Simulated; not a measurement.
# TePt: the cost of one run

Computed with an electronic-structure code (DFT PBE, scalar-relativistic, plane waves, PAW, unless a step's input says otherwise).

The COD entry's cell or inner coordinates are ideal or old and differ from later refinements, so a difference from it is no clean test against experiment.

**1. The system as given**

Symmetry: R-3m, No. 166, trigonal system. Conventional cell: a = 3.963 Å, b = 3.963 Å, c = 19.983 Å, α = 90.00°, β = 90.00°, γ = 120.00°. Around Te (site symmetry 3m) lie 3 Pt at 2.59 Å. Pt (site symmetry 3m) has 3 Te at 2.59 Å and 3 Pt at 2.72 Å as nearest neighbours.

As a file:

```
Te Pt
1.0
     1.98157    1.14406    6.66103
    -1.98157    1.14406    6.66103
     0.00000   -2.28812    6.66103
Te Pt
2 2
Cartesian
  0.0000 0.0000 11.9499
  0.0000 0.0000 8.0332
  0.0000 0.0000 17.3920
  0.0000 0.0000 2.5911
```

(A quick probe on a coarse mesh, which set the mesh and smearing, is not shown.)

**3. Coarse relaxation**

input.yaml

```yaml
crystal:
  lattice:
    - [1.9815661262, 1.1440577364, 6.6610305258]
    - [-1.9815661262, 1.1440577364, 6.6610305258]
    - [0.0, -2.2881154728, 6.6610305258]
  atoms:
    - { symbol: Te, position: [0.598, 0.598, 0.598] }
    - { symbol: Te, position: [0.402, 0.402, 0.402] }
    - { symbol: Pt, position: [0.8703333333, 0.8703333333, 0.8703333333] }
    - { symbol: Pt, position: [0.1296666667, 0.1296666667, 0.1296666667] }
basis:
  ecutwfc: 420
kpoints:
  mp_grid: { grid: [6, 6, 6] }
hamiltonian:
  xc: pbe
scf:
  occupations: { method: gaussian, width: 0.1 }
  lower_state_search: "off"
output:
  forces: true
  stress: true
  eigenvalues: true
relax:
  adjacent_minimum: "off"
  f_tol: 0.04
  max_steps: 70
  cell: { stress_tol: 0.4 }
```

Run with:

```bash
dft run input.yaml --threads 1 --pin off --max-ram 2560MiB --backend cpu --events-out ev --progress --plain --runs-dir out
```

Q: Estimate wall time and peak memory on 1 thread of Arm Neoverse V1, shared host.

About 35 s, with a peak of 0.41 GiB.
